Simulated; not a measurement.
# C2H6FNSi: single points with varied inputs, part 2 of 2

Gaussian basis; the settings change from run to run.

## Step 9: wB97M-V/def2-SVPD

Set apart from the defaults: atoms shaken by 0.15 Å, relativity set to none.

Contents of in.yaml:

```yaml
crystal:
  periodic: [false, false, false]
  atoms:
    - {symbol: C, position_ang: [-1.265466, 0.496853, 1.326464]}
    - {symbol: Si, position_ang: [0.356829, 0.976823, -0.326713]}
    - {symbol: N, position_ang: [-0.036181, -0.696027, -1.217136]}
    - {symbol: C, position_ang: [0.968913, -1.518516, -1.365104]}
    - {symbol: F, position_ang: [0.710821, -2.791058, -1.921416]}
    - {symbol: H, position_ang: [-1.022529, 1.406851, 1.734571]}
    - {symbol: H, position_ang: [-0.934954, -0.115353, 1.713632]}
    - {symbol: H, position_ang: [-1.821361, 0.846389, 0.521002]}
    - {symbol: H, position_ang: [1.388925, 0.424053, 0.930263]}
    - {symbol: H, position_ang: [0.168317, 1.871856, -0.970696]}
    - {symbol: H, position_ang: [1.651579, -1.561789, -0.829090]}
basis:
  gaussian: {orbitals: def2-SVPD}
hamiltonian: {xc: {name: wB97M-V}, pseudopotentials: {relativity: none}}
output: {forces: true}
```

On the command line:

```bash
$ dft run in.yaml --threads 4 --pin off --events-out ev --progress --plain --max-ram 10444MiB
```

The program printed (excerpt; [...] marks lines left out):

```text
Functional definition: wB97M-V
  name "wB97M-V"
  cite "Mardirossian & Head-Gordon, J. Chem. Phys. 144, 214110 (2016) doi:10.1063/1.4952647"
  cite "Becke, J. Chem. Phys. 107, 8554 (1997) doi:10.1063/1.475007"
  cite "Vydrov & Van Voorhis, J. Chem. Phys. 133, 244103 (2010) doi:10.1063/1.3521275"
  # Of w^i u^j: cxij and so on, Table III.
[...]
  gx(w, u) = 1 - cx + cx01*u + cx10*w
  gss(w, u) = css00 + css04*u^4 + css10*w + css20*w^2 + css43*w^4*u^3
  gos(w, u) = cos00 + cos10*w + (cos20 + cos21*u)*w^2 + (cos60 + cos61*u)*w^6
[...]
      + integral(e_c_pw_mod_opposite_spin*gos(b97_w_opposite, b97_u_opposite)) + vv10(b, c)
1319 factors; their error is unknown
555 factors; integrals over basis functions are off by at most 2.0e-5 eV
[...]
Atom 1 at     0.356829     0.976823    -0.326713 Å, force     1.080475   -17.849472    12.769267 eV/Å
Atom 2 at    -0.036181    -0.696027    -1.217136 Å, force     3.973693     0.175929    -1.022653 eV/Å
Atom 3 at     0.968913    -1.518516    -1.365104 Å, force   -16.947088     0.915454    -7.606177 eV/Å
Atom 4 at     0.710821    -2.791058    -1.921416 Å, force     0.527899     1.871312     0.332726 eV/Å
Atom 5 at    -1.022529     1.406851     1.734571 Å, force     0.363379     2.513884     2.229505 eV/Å
Atom 6 at    -0.934954    -0.115353     1.713632 Å, force     9.692876   -20.960499    11.726558 eV/Å
Atom 7 at    -1.821361     0.846389     0.521002 Å, force    -2.674822    -1.272603    -1.160276 eV/Å
Atom 8 at     1.388925     0.424053     0.930263 Å, force    -0.434437     1.531786    -2.399312 eV/Å
Atom 9 at     0.168317     1.871856    -0.970696 Å, force    -2.040884    12.555701    -8.786958 eV/Å
Atom 10 at     1.651579    -1.561789    -0.829090 Å, force    13.190679    -0.593692     8.663808 eV/Å
Dipole moment:     0.472418     0.684215     0.103686 e Å
```

Run time: 4.5 s. Hardware: 4 threads of Intel Xeon Platinum 8488C, shared host; peak memory 0.54 GiB.

Largest force 26.618 eV/Å, dipole 4.02 D.

## Step 10: r2SCAN/ANO-RCC-VTZP

Set apart from the defaults: atoms shaken by 0.15 Å.

Contents of in.yaml:

```yaml
crystal:
  periodic: [false, false, false]
  atoms:
    - {symbol: C, position_ang: [-1.226918, 0.749641, 1.173468]}
    - {symbol: Si, position_ang: [0.230533, 0.654741, 0.244948]}
    - {symbol: N, position_ang: [-0.173689, -0.795462, -1.172214]}
    - {symbol: C, position_ang: [0.850123, -1.495919, -1.204210]}
    - {symbol: F, position_ang: [0.790341, -2.401250, -1.809656]}
    - {symbol: H, position_ang: [-1.201326, 1.669617, 1.622901]}
    - {symbol: H, position_ang: [-1.093649, -0.120877, 1.639065]}
    - {symbol: H, position_ang: [-2.152597, 1.137476, 0.313113]}
    - {symbol: H, position_ang: [1.579736, 0.565467, 0.779164]}
    - {symbol: H, position_ang: [0.321066, 2.017790, -0.515476]}
    - {symbol: H, position_ang: [1.793732, -1.826025, -0.634745]}
basis:
  gaussian: {orbitals: ANO-RCC-VTZP}
hamiltonian: {xc: {name: r2SCAN}}
output: {forces: true}
```

The command is unchanged.

The program printed (excerpt; [...] marks lines left out):

```text
Functional definition: r2SCAN
  name "r2SCAN"
  cite "Furness, Kaplan, Ning, Perdew & Sun, J. Phys. Chem. Lett. 11, 8208 (2020) doi:10.1021/acs.jpclett.0c02405"
  cite "Furness, Kaplan, Ning, Perdew & Sun, J. Phys. Chem. Lett. 11, 9248 (2020) doi:10.1021/acs.jpclett.0c03077"
  parent r2scan
[...]
1563 factors; their error is unknown
[...]
mean field -14270.78737990 eV, -524.4417631242 hartree, gradient 8.5e-5 eV, S^2 0.000000; 0 other end points of the search recorded, 0 dependent functions left out
[...]
reference -14270.78740586 eV, -524.4417640782 hartree; 24, 24 occupied and 214, 214 virtual orbitals, 1563 factors
Total energy: -14270.78740586 eV, -524.4417640782 hartree
Relativity: scalar
Atom 0 at    -1.226918     0.749641     1.173468 Å, force    -3.790122     3.410949    -4.485399 eV/Å
Atom 1 at     0.230533     0.654741     0.244948 Å, force     1.029032     0.433689    -6.354546 eV/Å
Atom 2 at    -0.173689    -0.795462    -1.172214 Å, force     0.295768     5.724761     3.880076 eV/Å
Atom 3 at     0.850123    -1.495919    -1.204210 Å, force     2.038352    12.848976    12.017083 eV/Å
Atom 4 at     0.790341    -2.401250    -1.809656 Å, force    -1.199453   -19.773123   -14.828559 eV/Å
Atom 5 at    -1.201326     1.669617     1.622901 Å, force     0.227393     1.758092     2.437831 eV/Å
Atom 6 at    -1.093649    -0.120877     1.639065 Å, force    -1.621951    -3.392929     2.714521 eV/Å
Atom 7 at    -2.152597     1.137476     0.313113 Å, force     2.502249    -2.435302     2.492796 eV/Å
Atom 8 at     1.579736     0.565467     0.779164 Å, force     0.367276    -0.605416     0.672289 eV/Å
Atom 9 at     0.321066     2.017790    -0.515476 Å, force     0.091075    -0.942992     0.270702 eV/Å
Atom 10 at     1.793732    -1.826025    -0.634745 Å, force     0.060381     2.973295     1.183207 eV/Å
Dipole moment:     0.213907    -0.076811     0.398884 e Å
```

Run time: 6 s. Hardware: 4 threads of Intel Xeon Platinum 8488C, shared host; peak memory 0.47 GiB.

Largest force 24.745 eV/Å, dipole 2.21 D.

## Step 11: The runs in one table

```csv
level,charge,multiplicity,geometry,functions,energy (eV),time
B3LYP/6-31G,1,2,relaxed,61,-14243.961,3 s
wB97X/def2-SVP,1,2,relaxed,104,-14255.747,26 s
wB97X-V/def2-mTZVPP,0,1,scaled,143,-14263.546,3.3 s
MP2/pcseg-2,0,1,shaken,238,-14230.092,9.5 s
PBE/def2-TZVPP,0,3,relaxed,250,-14243.524,2.1 s
CAM-B3LYP/aug-cc-pVDZ,0,1,relaxed,173,-14254.812,2.8 s
B97/6-31G,1,2,relaxed,61,-14239.926,3.4 s
wB97M-V/def2-SVPD,0,1,shaken,155,-14235.861,4.5 s
r2SCAN/ANO-RCC-VTZP,0,1,shaken,238,-14270.787,6 s
```

## Step 12: Results

This closing draws on all 2 parts.

| quantity | value |
| --- | --- |
| runs | 9 |
| quickest | PBE/def2-TZVPP, 2.1 s |
| slowest | wB97X/def2-SVP, 26 s |

In words: The runs differ in state or geometry as well as level, so their energies can't be set against each other. Run time spans a factor of 12, from PBE/def2-TZVPP to wB97X/def2-SVP. The jobs differ in tasks and options as well as level. At the PBE0-D4/def2-TZVP geometry and in the same state, runs without warnings or point charges leave forces up to 0.61 eV/Å (CAM-B3LYP/aug-cc-pVDZ), against 26.6 eV/Å where the atoms were moved.
